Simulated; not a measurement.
# Ba2ScNbO6: normal modes, part 3 of 3

The task, for Ba2ScNbO6: relax the cell and get the zone-centre phonons.

DFT PBE, scalar-relativistic, plane waves, PAW. Earlier steps stand in the parts before.

## 4. Zero of the scan

File input.yaml:

```yaml
crystal:
  lattice:
    - [0.0, 4.143020456, 4.143020456]
    - [4.143020456, 0.0, 4.143020456]
    - [4.143020456, 4.143020456, 0.0]
  atoms:
    - { symbol: Ba, position: [0.25, 0.25, 0.25] }
    - { symbol: Ba, position: [0.75, 0.75, 0.75] }
    - { symbol: Sc, position: [0.5, 0.5, 0.5] }
    - { symbol: Nb, position: [0.0, 0.0, 0.0] }
    - { symbol: O, position: [0.7571568893, 0.2428431107, 0.2428431107] }
    - { symbol: O, position: [0.2428431107, 0.7571568893, 0.7571568893] }
    - { symbol: O, position: [0.2428431107, 0.7571568893, 0.2428431107] }
    - { symbol: O, position: [0.7571568893, 0.2428431107, 0.7571568893] }
    - { symbol: O, position: [0.2428431107, 0.2428431107, 0.7571568893] }
    - { symbol: O, position: [0.7571568893, 0.7571568893, 0.2428431107] }
basis:
  ecutwfc: 420
kpoints:
  mp_grid: { grid: [6, 6, 6] }
hamiltonian:
  xc: pbe
scf:
  occupations: { method: gaussian, width: 0.05 }
output:
  forces: true
  stress: true
  eigenvalues: true
  write_density: true
  write_potential: true
  elf: true
  volumetric_format: npy
```

The run is started by

```bash
dft run input.yaml --threads 2 --pin off --max-ram 5120MiB --backend cpu --events-out ev --progress --plain --runs-dir out
```

Standard output:

```text
Warning: RAYON_NUM_THREADS=2 ignored (pool sized by the plan → 2); use --threads N
Engine: dft, aarch64-unknown-linux-gnu
Pseudopotentials: kind: paw
Pseudopotential: Ba, paw, valence charge 10, recommended cutoff 420 eV (normal), Ba.paw
Pseudopotential: Sc, paw, valence charge 11, recommended cutoff 420 eV (normal), Sc.paw
Pseudopotential: Nb, paw, valence charge 13, recommended cutoff 420 eV (normal), Nb.paw
Pseudopotential: O, paw, valence charge 6, recommended cutoff 420 eV (normal), O.paw
Functional definition: PBE
  parameter kappa = 0.804
  parameter beta = 0.06672455060314922
  exchange = pbe_x(kappa = kappa, mu = beta*pi^2/3)
  correlation = pbe_c(beta = beta)
Crystal: 10 atoms, lattice volume = 142.227 Å³
Basis set: ecut = 420 eV, 2733 PW (Γ), exchange–correlation on 80×80×80 points (8 copies of the dense FFT grid, shifted against one another)
Bands: 50, of which v1, the nominal top of the filled ones, is band 40 counted from 1 (39 counted from 0)
Symmetry: 48 space group operations
Space group: Fm-3m (ITA 225), of the structure as read, at distance tolerance 5.2e-5 Å
k-points: 16 of 216
Non-local potential: Ba, projectors of the file, l = 0: 3, l = 1: 2, l = 2: 2, l = 3: 2
Non-local potential: Sc, projectors of the file, l = 0: 3, l = 1: 2, l = 2: 3, l = 3: 1
Non-local potential: Nb, projectors of the file, l = 0: 3, l = 1: 2, l = 2: 2, l = 3: 1
Non-local potential: O, projectors of the file, l = 0: 2, l = 1: 2, l = 2: 1
PAW form: soft (Blöchl's): semilocal exchange-correlation on the pseudo side does not see the compensation charge
PAW one-centre angular grid: Ba, 194 points (default); XC on 64 Gauss nodes
PAW one-centre angular grid: Sc, 590 points (default); XC on 64 Gauss nodes
PAW one-centre angular grid: Nb, 590 points (default); XC on 64 Gauss nodes
PAW one-centre angular grid: O, 110 points (default); XC on 64 Gauss nodes
Initial density: superposition of atomic densities (neutral atoms: chi_scale 0, normalization atom), corrected by the library's trained network
Initial wavefunctions: pseudopotential atomic-orbital guess
Functional: x = pbe(κ = 0.804, μ = 0.2195149727645171), c = pbe(β = 0.06672455060314922)
SCF iter   1: F=—  HF=-22008.177285 eV  |F-HF|=—  |Δ(HF+E_count)|=         —  Δρ=8.98e-4  dr2=1.07e-3  ethr=1.77e-3  ⟨swp⟩=7.0  Hψ=3387  notcnv=0  defer=7
preconditioner: auto → Resta (q_TF=auto, 2.479 Å⁻¹)  ε∞=5.2  [insulator: Δε(μ)=2.738 eV  Ē_g=11.731 eV  σ=0.050 eV  W_gap=1.00  n_scr=26 (ndim 8)  ℏωp=24.1 eV  f_vac=0.000  D(μ)=0.00/eV (n_scr^D=0)  ε∞_Penn≈5.2]
SCF iter   2: F=—  HF=-22008.178518 eV  |F-HF|=—  |Δ(HF+E_count)|=   1.23e-3  Δρ=4.93e-4  dr2=4.32e-4  ethr=1.34e-6  ⟨swp⟩=2.3  Hψ=1609  notcnv=0  defer=15
SCF iter   3: F=—  HF=-22008.178722 eV  |F-HF|=—  |Δ(HF+E_count)|=   2.05e-4  Δρ=2.30e-4  dr2=5.01e-5  ethr=5.40e-7  ⟨swp⟩=2.0  Hψ=1311  notcnv=0  defer=15
SCF iter   4: F=—  HF=-22008.178610 eV  |F-HF|=—  |Δ(HF+E_count)|=   1.12e-4  Δρ=4.57e-5  dr2=1.64e-6  ethr=6.26e-8  ⟨swp⟩=2.0  Hψ=1260  notcnv=0  defer=15
SCF iter   5: F=—  HF=-22008.178610 eV  |F-HF|=—  |Δ(HF+E_count)|=   8.52e-8  Δρ=1.21e-5  dr2=1.24e-7  ethr=2.05e-9  ⟨swp⟩=2.2  Hψ=1256  notcnv=0  defer=15
SCF iter   6: F=-22008.178610 eV  HF=-22008.178610 eV  |F-HF|=2.23e-9  |Δ(HF+E_count)|=   4.56e-8  Δρ=1.74e-6  dr2=4.31e-9  ethr=1.25e-10  ⟨swp⟩=15.7  Hψ=6236  notcnv=0
SCF 1 converged in 6 iterations: F = -22008.178610 eV  dr2 = 4.31e-9
SCF converged after 6 iterations
Free energy (F): -22008.178610 eV
Harris-Foulkes:  -22008.178610 eV  (|F-HF|=2.23e-9)
Internal energy: -22008.178610 eV  (E = F + TS)
E sigma→0 (E₀):  -22008.178610 eV
Fermi energy:    11.017651 eV
--- Per-component energies (eV) ---
  E_band       = -255.784125
  E_kinetic    = 2049.104058
  E_local      = -4238.517684  (includes V_loc(G=0)·N_el)
  E_nonlocal   = 592.824804
  E_hartree    = 1516.393719
  E_xc         = -1066.773437
  E_vxc        = -1188.759045  (∫ρ·V_xc dr)
  E_paw        = -15424.440166  (= ΣΔE_a)
  E_vpaw       = -503.237785  (= ΣTr[D̂ρ^β])
  E_aug_tail   = 0.014694  (compensation charges beyond the density's cutoff)
  E_ewald      = -5436.784598
  E_smearing   = -0.000000  (= −TS)
  E_closure    = -0.000000  (closes the sum)
  Σ components = -22008.178610   (vs F -22008.178610, Δ=0.00e0)
--- Forces (eV/Å), atoms counted from 1 ---
  atom   1  Ba    -0.00000000     0.00000000     0.00000000
  atom   2  Ba     0.00000000    -0.00000000     0.00000000
  atom   3  Sc     0.00000000    -0.00000000    -0.00000000
  atom   4  Nb     0.00000000     0.00000000     0.00000000
  atom   5  O     -0.00019233    -0.00000000    -0.00000000
  atom   6  O      0.00019233     0.00000000    -0.00000000
  atom   7  O      0.00000000    -0.00019233     0.00000000
  atom   8  O     -0.00000000     0.00019233     0.00000000
  atom   9  O     -0.00000000    -0.00000000    -0.00019233
  atom  10  O      0.00000000     0.00000000     0.00019233
  max |Σ_I F_I| component: 3.90e-18 eV/Å
--- Stress (GPa, compression-positive) ---
       -0.003817       0.000000      -0.000000
       -0.000000      -0.003817      -0.000000
        0.000000      -0.000000      -0.003817
  P = ⅓ Tr σ = -0.0038 GPa (-0.038 kbar)
--- Band table (eV; the first three rows and the last of 16) ---
  k-point 0: bands = ["-44.9029", "-37.7377", "-21.0541", "-21.0541", "-21.0541", "-16.4451", "-16.4451", "-16.4451", "-15.3901", "-15.2334", "-6.9022", "-6.4843", "-6.4843", "-5.8734", "-5.8734", "-5.8734", "-1.0776", "-1.0776", "-1.0776", "-0.5435", "-0.5435", "-0.5435", "5.8255", "5.8553", "5.8553", "6.9947", "6.9947", "6.9947", "7.8351", "7.8351", "7.8351", "8.6260", "8.6260", "8.6260", "9.4144", "9.4144", "9.4144", "9.6484", "9.6484", "9.6484", "12.3869", "12.3869", "12.3869", "14.5353", "14.5353", "15.5120", "15.5120", "15.5120", "15.6284", "15.6284"]
  k-point 1: bands = ["-44.9029", "-37.7377", "-21.0546", "-21.0541", "-21.0541", "-16.4483", "-16.4455", "-16.4455", "-15.3735", "-15.2418", "-6.8842", "-6.4643", "-6.4643", "-5.9844", "-5.9087", "-5.9087", "-1.0111", "-1.0111", "-0.9105", "-0.5459", "-0.5459", "-0.4642", "5.9483", "5.9483", "5.9771", "6.8059", "6.9755", "6.9755", "7.5883", "7.7883", "7.7883", "8.3782", "8.3782", "8.6849", "9.0447", "9.2541", "9.2541", "9.5022", "9.5022", "9.5756", "12.6053", "12.6518", "12.6518", "14.8746", "14.8746", "15.2518", "15.3135", "15.3135", "15.9067", "15.9067"]
  k-point 2: bands = ["-44.9029", "-37.7377", "-21.0554", "-21.0541", "-21.0541", "-16.4543", "-16.4463", "-16.4463", "-15.3356", "-15.2639", "-6.8143", "-6.4147", "-6.4147", "-6.2322", "-5.9884", "-5.9884", "-0.8503", "-0.8503", "-0.5770", "-0.5770", "-0.5507", "-0.3124", "6.1704", "6.1704", "6.1872", "6.6725", "6.9303", "6.9303", "7.0641", "7.6521", "7.6521", "7.9614", "7.9614", "8.2699", "8.8460", "8.9976", "8.9976", "9.2054", "9.2054", "9.3872", "13.1244", "13.1548", "13.1548", "14.8954", "14.8954", "14.9333", "15.7408", "15.7408", "16.6236", "16.6236"]
  k-point 15: bands = ["-44.9029", "-37.7377", "-21.0559", "-21.0550", "-21.0544", "-16.4541", "-16.4485", "-16.4469", "-15.2979", "-15.2831", "-6.9476", "-6.7347", "-6.4231", "-6.0971", "-5.9592", "-5.8821", "-0.5775", "-0.5430", "-0.4949", "-0.4152", "-0.3909", "-0.3437", "5.5012", "5.9931", "5.9984", "6.3919", "6.5502", "6.8901", "7.3934", "7.4458", "7.4806", "8.1251", "8.1400", "8.5362", "8.5430", "8.6193", "8.6972", "8.8483", "8.9090", "9.4410", "12.9150", "13.6600", "13.9477", "14.9352", "15.0103", "15.1133", "15.9874", "16.1235", "16.5949", "17.1169"]
```

Wall time 6.4 s (2 threads of Arm Neoverse V1, shared host); peak memory 0.5 GiB.

The maps below are laid out on this run's own conventional cell (a, b, c = 8.286, 8.286, 8.286 Å).

Density in a lattice plane of the grid's cell (edges 8.29 and 8.29 Å, at 0.000 of the third edge), which holds Sc and Nb and O.

Ten even steps from ' ' (0.03 e/Å³) to '@' (7.37 e/Å³):
```
**++::  ..==++::    ..++##++..    ::++==..  ::++
::..                    ..                    ..
....                                          ..
**==..                ::==::                ..==
@@**..              ..**@@**..              ..**
==::                ..==**==..                ::
                      ......                    
..                    ..::..                    
##++..    ::++==..  ::++**++::  ..==++::    ..++
@@%%--  ..**@@%%::..--**++**--..::%%@@**..  --%%
##++..    ::++==..  ::++**++::  ..==++::    ..++
..                    ..::..                    
                      ......                    
==::                ..==**==..                ::
@@**..              ..**@@**..              ..**
**==..                ::==::                ..==
....                                          ..
::..                    ..                    ..
**++::  ..==++::    ..++##++..    ::++==..  ::++
++**--..::%%@@**..  --%%@@%%--  ..**@@%%::..--**
```
Columns run along the first of these edges and rows up along the second, over one cell in 24 and 20 even steps from the bottom left corner. Atoms in the plane (fractional): Sc at (0.00, 0.50), Sc at (0.50, 0.00), Nb at (0.00, 0.00), Nb at (0.50, 0.50), O at (0.24, 0.00), O at (0.74, 0.50), O at (0.26, 0.50), O at (0.76, 0.00), O at (0.00, 0.24), O at (0.50, 0.74), O at (0.00, 0.76), O at (0.50, 0.26).

ELF in the same plane.

Ten even steps from '0' (0.00) to '9' (0.82):
```
896299998158786189999269
541158984013531048985114
764112320135553102321146
799500000499999400000599
389610001698389610001698
999400000599799500000499
553102321146764112320135
531048985114541158984013
785189999269896299998168
057298369387078396389275
786189999269896299998158
531048985114541158984013
553102321146764112320135
999400000599799500000499
389610001698389610001698
799500000499999400000599
764112320135553102321146
541158984013531048985114
896299998168785189999269
078396389275057298369387
```
Columns run along the first of these edges and rows up along the second, over one cell in 24 and 20 even steps from the bottom left corner. Atoms in the plane (fractional): Sc at (0.00, 0.50), Sc at (0.50, 0.00), Nb at (0.00, 0.00), Nb at (0.50, 0.50), O at (0.24, 0.00), O at (0.74, 0.50), O at (0.26, 0.50), O at (0.76, 0.00), O at (0.00, 0.24), O at (0.50, 0.74), O at (0.00, 0.76), O at (0.50, 0.26).

Both are smooth fields of the valence electrons: close to the nuclei they are not physical.

Outside the cores ELF peaks at 0.84 in the shell around O, 0.6 Å from O.

The reference gives a free energy of -22008.1786 eV, pressure 0.00 GPa, largest force 0.000 eV/Å and gap on the mesh 2.74 eV.

## 5. Variant: pseudopotentials.kind nc, dr2_threshold 1.0e-09, ecutwfc left out

Edit input.yaml of step 4 so:

```diff
@@ -16,4 +16,2 @@
     - { symbol: O, position: [0.7571568893, 0.7571568893, 0.2428431107] }
-basis:
-  ecutwfc: 420
 kpoints:
@@ -22,11 +20,9 @@
   xc: pbe
+  pseudopotentials: { kind: nc }
 scf:
   occupations: { method: gaussian, width: 0.05 }
+  convergence: { dr2_threshold: 1.0e-09 }
 output:
   forces: true
+  eigenvalues: true
   stress: true
-  eigenvalues: true
-  write_density: true
-  write_potential: true
-  elf: true
-  volumetric_format: npy
```

The run is started by

```bash
dft run input.yaml --threads 2 --pin off --max-ram 5120MiB --backend cpu --events-out ev --progress --plain --runs-dir out
```

Standard output, shortened:

```text
Warning: RAYON_NUM_THREADS=2 ignored (pool sized by the plan → 2); use --threads N
[...]
Pseudopotentials: kind: nc
Pseudopotential: Ba, nc, valence charge 10, recommended cutoff 770 eV (normal), Ba.nc.paw
Pseudopotential: Sc, nc, valence charge 11, recommended cutoff 1061.244064 eV (normal), Sc.nc.paw (PseudoDojo's, or run here from an input of PseudoDojo's: the run reads no file of this project's for it)
[...]
  atom   5  O     -0.00492743    -0.00000000    -0.00000000
  atom   6  O      0.00492743     0.00000000     0.00000000
  atom   7  O      0.00000000    -0.00492743     0.00000000
  atom   8  O     -0.00000000     0.00492743    -0.00000000
[...]
--- Stress (GPa, compression-positive) ---
       -0.032446      -0.000000      -0.000000
        0.000000      -0.032446       0.000000
        0.000000       0.000000      -0.032446
  P = ⅓ Tr σ = -0.0324 GPa (-0.324 kbar)
--- Band table (eV; the first three rows and the last of 16) ---
[...]
```

Wall time 30 s (2 threads of Arm Neoverse V1, shared host); peak memory 1 GiB.

```tsv
run	ending	energy change	pressure (GPa)	gap (eV)	force (eV/Å)	cycles	time
step 4	converged	-	0.0	2.74	0.00	6	6.4 s
variant	converged	not comparable	0.0	2.74	0.00	11	30 s
```

Total energies don't compare across a change of potentials; pressure, gap, moments and forces, where computed, barely move.

## 6. Normal modes

Edit input.yaml of step 4 so:

```diff
@@ -25,8 +25,8 @@
 output:
-  forces: true
-  stress: true
   eigenvalues: true
-  write_density: true
-  write_potential: true
-  elf: true
-  volumetric_format: npy
+phonons:
+  method: fd
+  supercell: [1, 1, 1]
+  amplitude: 0.02
+  eigenvectors: true
+  dielectric: false
```

The run is started by

```bash
dft run input.yaml --threads 2 --pin off --max-ram 5120MiB --backend cpu --events-out ev --progress --plain --runs-dir out
```

Standard output, shortened:

```text
Warning: RAYON_NUM_THREADS=2 ignored (pool sized by the plan → 2); use --threads N
[...]
[... 5 set-up lines as earlier in the session ...]
[...]
  Γ frequencies (cm⁻¹): 0.00 0.00 0.00 87.79 87.79 87.79 105.38 105.38 105.38 114.32 114.32 114.32 189.28 189.28 189.28 223.44 223.44 223.44 334.94 334.94 334.94 384.12 384.12 384.12 471.52 471.52 481.30 481.30 481.30 761.68
  density of states and harmonic sums: on the 13×13×13 q-mesh, interpolated from the force constants of a 1×1×1 supercell (no non-analytic term)
  largest difference from the sums on the solved wave vectors: F 5.60e-1 eV, S 8.19e-4 and C_V 2.58e-4 eV/K
[...]
```

Wall time 93 s (2 threads of Arm Neoverse V1, shared host); peak memory 0.69 GiB.

Wavenumbers in cm⁻¹, from the file of eigenvectors (i: imaginary; no LO–TO term): 1: 0, 2: 0, 3: 0, 4: 88, 5: 88, 6: 88, 7: 105, 8: 105, 9: 105, 10: 114, 11: 114, 12: 114, 13: 189, 14: 189, 15: 189, 16: 223, 17: 223, 18: 223, 19: 335, 20: 335, 21: 335, 22: 384, 23: 384, 24: 384, 25: 472, 26: 472, 27: 481, 28: 481, 29: 481, 30: 762. Three modes near zero are the rigid translations.

## 7. Summary of results

The summary covers parts 1 to 3.

```
                                                                                           quantity                                                                      value
                                                                        relaxed cell (conventional)  a = 8.286 Å, b = 8.286 Å, c = 8.286 Å, α = 90.00°, β = 90.00°, γ = 90.00°
                                                                               space group (0.01 Å)                                                            Fm-3m (No. 225)
                                                                                             volume                                                              14.22 Å³/atom
                            formation energy (elements from runs with the same settings, not shown)                                                              -3.12 eV/atom
                                                                                              modes                                                      30 from 0 to 762 cm⁻¹
step 5, run with pseudopotentials.kind nc, dr2_threshold 1.0e-09, ecutwfc left out (against step 4)                                                                  converged
```

In words: Relaxation left the volume within 0.5 % of the start. No mode of this cell is imaginary beyond 10 cm⁻¹; other wave vectors were not probed.
